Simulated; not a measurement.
# SrFe2As2: relaxing cell and atoms and relaxing the atoms, part 2 of 2

The task, for SrFe2As2: 2 runs in a chain (relaxing cell and atoms and relaxing the atoms).

DFT PBEsol, scalar-relativistic, plane waves, PAW. Earlier steps stand in the parts before.

## Step 3: Relaxing the atoms

Contents of input.yaml:

```yaml
crystal:
  lattice:
    - [5.53, 0.0, 0.0]
    - [0.0, 5.465, 0.0]
    - [2.765, 0.0, 6.1065]
  atoms:
    - { symbol: Sr, position: [0.0, 0.0, 0.0] }
    - { symbol: Sr, position: [0.5, 0.5, 0.0] }
    - { symbol: Fe, position: [0.0, 0.25, 0.5] }
    - { symbol: Fe, position: [0.5, 0.75, 0.5] }
    - { symbol: Fe, position: [0.5, 0.25, 0.5] }
    - { symbol: Fe, position: [0.0, 0.75, 0.5] }
    - { symbol: As, position: [0.6388, 0.0, 0.7224] }
    - { symbol: As, position: [0.1388, 0.5, 0.7224] }
    - { symbol: As, position: [0.3612, 0.0, 0.2776] }
    - { symbol: As, position: [0.8612, 0.5, 0.2776] }
scf:
  occupations: { method: gaussian, width: 0.05 }
output:
  forces: true
  stress: true
hamiltonian:
  xc: pbesol
relax:
  f_tol: 0.01
kpoints:
  mp_grid: { grid: [8, 8, 6] }
```

Run with:

```console
> dft run input.yaml --threads 8 --pin off --max-ram 16384MiB --backend cpu --events-out ev --progress --plain --runs-dir out
```

The program printed, cut to the lines that bear on the results:

```text
Warning: crystal.symmetry: narrowed to the stabiliser of the k-point mesh — unitary ops 16 → 8; excluded 8 operations that carry a point of the 8×8×6 mesh (shift [0, 0, 0]) off the mesh (the run samples exactly the mesh kpoints.mp_grid names, as under crystal.symmetry.detect: false, and [...]
Warning: output.stress: scf.convergence.dr2_threshold = 1e-7 eV (the SCF's general default) is looser than the 1e-9 eV advised for a printed stress (1e-10 eV for each atom of the cell: 10). What an SCF threshold leaves in a stress goes as its square root, and in the free energy as the [...]
Warning: RAYON_NUM_THREADS=8 ignored (pool sized by the plan → 8); use --threads N
[...]
Pseudopotentials: kind: paw
Pseudopotential: Sr, paw, valence charge 10, recommended cutoff 420 eV (normal), Sr.paw
Pseudopotential: Fe, paw, valence charge 16, recommended cutoff 420 eV (normal), Fe.paw
Pseudopotential: As, paw, valence charge 15, recommended cutoff 420 eV (normal), As.paw
Functional definition: PBEsol
[...]
Crystal: 10 atoms, lattice volume = 184.547 Å³
[...]
  atom   8  As     0.00000897    -0.00000000     0.00203962
[...]
--- Stress (GPa, compression-positive) ---
       -3.527035       0.000000      -0.000261
        0.000000      -2.078013       0.000000
       -0.000261       0.000000      -4.892691
  P = ⅓ Tr σ = -3.4992 GPa (-34.992 kbar)
--- Relaxed structure (4 steps of the walk, 4 accepted, 0 SCFs on fresh bases) ---
  F+E_penalty+E_count = -44037.67927348 eV   max|allowed force component| = 2.040e-3 eV/Å
  atoms:
    - { symbol: Sr, position: [5.681755291774745e-20, 2.8192936056903724e-35, -1.1363127657262306e-19] }
    - { symbol: Sr, position: [0.49999999999999994, 0.49999999999999994, -1.1363127657262306e-19] }
    - { symbol: Fe, position: [2.7755575615628914e-17, 0.2500262064940294, 0.4999999999999999] }
    - { symbol: Fe, position: [0.49999999999999994, 0.7500262064940294, 0.4999999999999999] }
    - { symbol: Fe, position: [0.49999999999999994, 0.24997379350597054, 0.4999999999999999] }
    - { symbol: Fe, position: [2.7755575615628914e-17, 0.7499737935059705, 0.4999999999999999] }
    - { symbol: As, position: [0.6495651986972777, -1.127717442276149e-34, 0.7009156636390338] }
    - { symbol: As, position: [0.14956519869727763, 0.49999999999999994, 0.7009156636390338] }
    - { symbol: As, position: [0.35043480130272237, -1.127717442276149e-34, 0.299084336360966] }
    - { symbol: As, position: [0.8504348013027223, 0.49999999999999994, 0.299084336360966] }
```

Run time: 83 s. Hardware: 8 threads of Intel Xeon Platinum 8175M at 2.50GHz (Skylake/Cascade Lake), shared host; peak memory 2.1 GiB.

Step by step:

| step | energy from step 1 (eV/cell) | largest force component (eV/Å) |
| --- | --- | --- |
| 1 | 0.0000 | 1.5752 |
| 2 | -0.3849 | 0.4740 |
| 3 | -0.4209 | 0.0020 |
| 4 | -0.4209 | 0.0020 |

Step 1 is the start.

## Step 4: Results

What follows sums up all 2 parts.

```
step  volume (Å³/atom)  pressure (GPa)  energy above the lowest (meV/atom)  gap on the mesh (eV)     time
   2             17.31             0.0                                 0.0                  0.00  3.5 min
   3             18.45            -3.5                                20.3                   n/a     83 s
```

```
            quantity                                                                       value
relaxed cell, step 2  a = 3.925 Å, b = 3.925 Å, c = 11.237 Å, α = 90.00°, β = 90.00°, γ = 90.00°
```

Spin polarisation is off in the runs that give these values; a magnetic solution could lie lower.
